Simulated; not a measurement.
# Na2S: energies, forces and stress near the listed structure

A set of self-consistent runs on Na2S under moves of single atoms, further strains and shifts, distortions that keep the symmetry, to map its energy surface near the listed cell.

Computed with an electronic-structure code (DFT PBEsol, scalar-relativistic, plane waves, PAW, unless a step's input says otherwise).

1 further run of the same task is left out (set aside as unsound or not needed).

## 1. The structure to begin with

The structure is cubic, space group Fm-3m (No. 225). Conventional cell: a = 6.526 Å, b = 6.526 Å, c = 6.526 Å, α = 90.00°, β = 90.00°, γ = 90.00°. Around Na (site symmetry -43m) lie 4 S at 2.83 Å. Around S (site symmetry m-3m) lie 8 Na at 2.83 Å.

Coordinates:

```xyz
3
Lattice="0.0000 3.2630 3.2630 3.2630 0.0000 3.2630 3.2630 3.2630 0.0000" Properties=species:S:1:pos:R:3 pbc="T T T"
Na    1.6315    1.6315    1.6315
Na    4.8945    4.8945    4.8945
S     0.0000    0.0000    0.0000
```

The structure comes from the Crystallography Open Database.

## 2. A single atom displaced

Against the listed cell: atom 2 (Na) moved by 0.15 Å.

input.yaml reads:

```yaml
crystal:
  lattice:
    - [0.0, 3.263, 3.263]
    - [3.263, 0.0, 3.263]
    - [3.263, 3.263, 0.0]
  atoms:
    - { symbol: Na, position: [0.25, 0.25, 0.25] }
    - { symbol: Na, position: [0.7270150169, 0.7729849831, 0.7729849831] }
    - { symbol: S, position: [0.0, 0.0, 0.0] }
basis:
  ecutwfc: 420
kpoints:
  mp_grid: { grid: [8, 8, 8] }
hamiltonian:
  xc: pbesol
scf:
  occupations: { method: gaussian, width: 0.02 }
output:
  forces: true
  stress: true
  eigenvalues: true
```

Log, cut to the lines that bear on the results:

```text
Warning: RAYON_NUM_THREADS=1 ignored (pool sized by the plan → 1); use --threads N
[...]
Pseudopotentials: kind: paw
Pseudopotential: Na, paw, valence charge 9, recommended cutoff 420 eV (normal), Na.paw
Pseudopotential: S, paw, valence charge 6, recommended cutoff 420 eV (normal), S.paw
Functional definition: PBEsol
[...]
Crystal: 3 atoms, lattice volume = 69.483 Å³
Basis set: ecut = 420 eV, 1363 PW (Γ), exchange–correlation on 64×64×64 points (8 copies of the dense FFT grid, shifted against one another)
Bands: 16, of which v1, the nominal top of the filled ones, is band 12 counted from 1 (11 counted from 0)
Symmetry: 4 space group operations
Space group: Imm2 (ITA 44), of the structure as read, at distance tolerance 4.1e-5 Å
k-points: 95 of 512 (time reversal used)
[...]
SCF iter   1: F=—  HF=-3839.827382 eV  |F-HF|=—  |Δ(HF+E_count)|=         —  Δρ=3.42e-3  dr2=1.22e-2  ethr=1.77e-3  ⟨swp⟩=6.0  Hψ=7402  notcnv=0
[...]
SCF iter   6: F=-3839.820738 eV  HF=-3839.820738 eV  |F-HF|=3.77e-10  |Δ(HF+E_count)|=   3.67e-8  Δρ=2.61e-6  dr2=4.60e-9  ethr=1.81e-10  ⟨swp⟩=2.0  Hψ=4940  notcnv=0
[...]
SCF converged after 6 iterations
Free energy (F): -3839.820738 eV
[...]
E sigma→0 (E₀):  -3839.820738 eV
Fermi energy:    3.217771 eV
[...]
--- Forces (eV/Å), atoms counted from 1 ---
  atom   1  Na     0.11644180     0.00000000    -0.00000000
  atom   2  Na    -0.32444203    -0.00000000     0.00000000
  atom   3  S      0.20800880    -0.00000000     0.00000000
[...]
--- Stress (GPa, compression-positive) ---
       -0.165754       0.000000      -0.000000
        0.000000      -0.195080       0.459066
       -0.000000       0.459066      -0.195080
  P = ⅓ Tr σ = -0.1853 GPa (-1.853 kbar)
--- Band table (eV; the first three rows and the last of 95) ---
  k-point 0: bands = ["-47.9562", "-47.9430", "-20.0751", "-20.0724", "-20.0641", "-20.0170", "-20.0117", "-20.0094", "-8.1370", "1.9421", "2.0001", "2.0486", "4.3870", "9.6511", "9.6721", "9.6742"]
[...]
```

Wall time 5.1 s (1 thread of an x86-64 CPU, shared host); peak memory 0.43 GiB.

Sizes of the forces (eV/Å): Na1 0.12, Na2 0.32, S3 0.21.

## 3. A distortion that keeps the symmetry

The change: strain xx, yy, zz, yz, xz, xy = -3.3, -3.3, -3.3, +0.0, +0.0, +0.0 %.

input.yaml reads:

```yaml
crystal:
  lattice:
    - [0.0, 3.15691987, 3.15691987]
    - [3.15691987, 0.0, 3.15691987]
    - [3.15691987, 3.15691987, 0.0]
  atoms:
    - { symbol: Na, position: [0.25, 0.25, 0.25] }
    - { symbol: Na, position: [0.75, 0.75, 0.75] }
    - { symbol: S, position: [0.0, 0.0, 0.0] }
basis:
  ecutwfc: 420
kpoints:
  mp_grid: { grid: [8, 8, 8] }
hamiltonian:
  xc: pbesol
scf:
  occupations: { method: gaussian, width: 0.02 }
output:
  forces: true
  stress: true
  eigenvalues: true
```

Log, cut to the lines that bear on the results:

```text
Warning: RAYON_NUM_THREADS=1 ignored (pool sized by the plan → 1); use --threads N
[...]
[... 4 set-up lines as earlier in the session ...]
[...]
Crystal: 3 atoms, lattice volume = 62.925 Å³
Basis set: ecut = 420 eV, 1243 PW (Γ), exchange–correlation on 60×60×60 points (8 copies of the dense FFT grid, shifted against one another)
Bands: 16, of which v1, the nominal top of the filled ones, is band 12 counted from 1 (11 counted from 0)
Symmetry: 48 space group operations
Space group: Fm-3m (ITA 225), of the structure as read, at distance tolerance 4.0e-5 Å
k-points: 29 of 512
[...]
SCF iter   1: F=—  HF=-3839.799966 eV  |F-HF|=—  |Δ(HF+E_count)|=         —  Δρ=3.53e-3  dr2=1.13e-2  ethr=1.77e-3  ⟨swp⟩=5.9  Hψ=2240  notcnv=0
[...]
SCF iter   6: F=-3839.793420 eV  HF=-3839.793420 eV  |F-HF|=1.55e-8  |Δ(HF+E_count)|=   1.15e-7  Δρ=7.79e-6  dr2=2.47e-8  ethr=4.17e-10  ⟨swp⟩=5.0  Hψ=1854  notcnv=0
[...]
SCF converged after 6 iterations
Free energy (F): -3839.793420 eV
[...]
E sigma→0 (E₀):  -3839.793420 eV
Fermi energy:    4.003528 eV
[...]
--- Forces (eV/Å), atoms counted from 1 ---
  atom   1  Na     0.00000000     0.00000000     0.00000000
  atom   2  Na    -0.00000000     0.00000000     0.00000000
  atom   3  S     -0.00000000     0.00000000    -0.00000000
[...]
--- Stress (GPa, compression-positive) ---
        3.136378      -0.000000      -0.000000
       -0.000000       3.136378      -0.000000
       -0.000000      -0.000000       3.136378
  P = ⅓ Tr σ = 3.1364 GPa (31.364 kbar)
--- Band table (eV; the first three rows and the last of 29) ---
  k-point 0: bands = ["-47.1057", "-47.0863", "-19.2330", "-19.2330", "-19.2330", "-19.1563", "-19.1563", "-19.1563", "-7.6409", "2.6411", "2.6411", "2.6411", "5.3658", "10.6417", "10.6417", "10.6417"]
[...]
```

Wall time 1.1 s (1 thread of an x86-64 CPU, shared host); peak memory 0.36 GiB.

## 4. A distortion of lower symmetry

Against the listed cell: strain xx, yy, zz, yz, xz, xy = +2.2, +4.9, -2.5, +0.0, +3.2, +0.0 %; atoms moved by 0.10 Å root mean square, at most 0.14 Å.

input.yaml reads:

```yaml
crystal:
  lattice:
    - [0.10379603, 3.42406168, 3.18292598]
    - [3.43717894, 0.0, 3.28672201]
    - [3.33338291, 3.42406168, 0.10379603]
  atoms:
    - { symbol: Na, position: [0.2594726498, 0.2405273502, 0.2594726498] }
    - { symbol: Na, position: [0.7621428925, 0.7378571075, 0.7621428925] }
    - { symbol: S, position: [-0.0216155423, 0.0216155423, -0.0216155423] }
basis:
  ecutwfc: 420
kpoints:
  mp_grid: { grid: [8, 8, 8] }
hamiltonian:
  xc: pbesol
scf:
  occupations: { method: gaussian, width: 0.02 }
output:
  forces: true
  stress: true
  eigenvalues: true
```

Log, cut to the lines that bear on the results:

```text
Warning: RAYON_NUM_THREADS=1 ignored (pool sized by the plan → 1); use --threads N
[...]
[... 4 set-up lines as earlier in the session ...]
[...]
Crystal: 3 atoms, lattice volume = 72.584 Å³
Basis set: ecut = 420 eV, 1389 PW (Γ), exchange–correlation on 64×64×64 points (8 copies of the dense FFT grid, shifted against one another)
Bands: 16, of which v1, the nominal top of the filled ones, is band 12 counted from 1 (11 counted from 0)
Symmetry: 2 space group operations
Space group: C2 (ITA 5), of the structure as read, at distance tolerance 4.2e-5 Å
k-points: 150 of 512 (time reversal used)
[...]
SCF iter   1: F=—  HF=-3839.735392 eV  |F-HF|=—  |Δ(HF+E_count)|=         —  Δρ=3.15e-3  dr2=1.06e-2  ethr=1.77e-3  ⟨swp⟩=6.0  Hψ=11599  notcnv=0
[...]
SCF iter   6: F=-3839.729526 eV  HF=-3839.729526 eV  |F-HF|=2.67e-8  |Δ(HF+E_count)|=   5.25e-8  Δρ=4.91e-6  dr2=3.48e-8  ethr=3.51e-10  ⟨swp⟩=2.1  Hψ=7809  notcnv=0
[...]
SCF converged after 6 iterations
Free energy (F): -3839.729526 eV
[...]
E sigma→0 (E₀):  -3839.729526 eV
Fermi energy:    2.914425 eV
[...]
--- Forces (eV/Å), atoms counted from 1 ---
  atom   1  Na     0.00000000    -0.31956442     0.00000000
  atom   2  Na    -0.00000000    -0.22022449    -0.00000000
  atom   3  S      0.00000000     0.53978917    -0.00000000
[...]
--- Stress (GPa, compression-positive) ---
       -0.932695      -0.000000      -1.149849
       -0.000000      -2.385670      -0.000000
       -1.149849      -0.000000       0.653709
  P = ⅓ Tr σ = -0.8882 GPa (-8.882 kbar)
--- Band table (eV; the first three rows and the last of 150) ---
  k-point 0: bands = ["-48.3432", "-48.2740", "-20.4682", "-20.4350", "-20.4221", "-20.3685", "-20.3515", "-20.3467", "-8.3334", "1.6916", "1.6928", "1.8601", "3.9688", "8.9119", "9.3573", "9.6663"]
[...]
```

Wall time 7.9 s (1 thread of an x86-64 CPU, shared host); peak memory 0.51 GiB.

Sizes of the forces (eV/Å): Na1 0.32, Na2 0.22, S3 0.54.

## 5. All points side by side

```
step                                  case  energy (meV/atom)  pressure (GPa)  largest force (eV/Å)  gap on the mesh (eV)
   2               a single atom displaced               +0.0            -0.2                  0.32                  2.34
   3  a distortion that keeps the symmetry               +9.1             3.1                  0.00                  2.72
   4        a distortion of lower symmetry              +30.4            -0.9                  0.54                  2.11
```

Energies are counted from step 2, with the smearing taken to zero. 

What this shows: Among the distorted cells of the listed formula and level the largest force, 0.54 eV/Å, acts on S3 in step 4. Among the distorted cells of the listed formula and level the gap runs from 2.11 eV to 2.72 eV.

The gaps are Kohn-Sham values of a semilocal functional, not quasiparticle or optical gaps. Such gaps usually fall short of the measured ones.
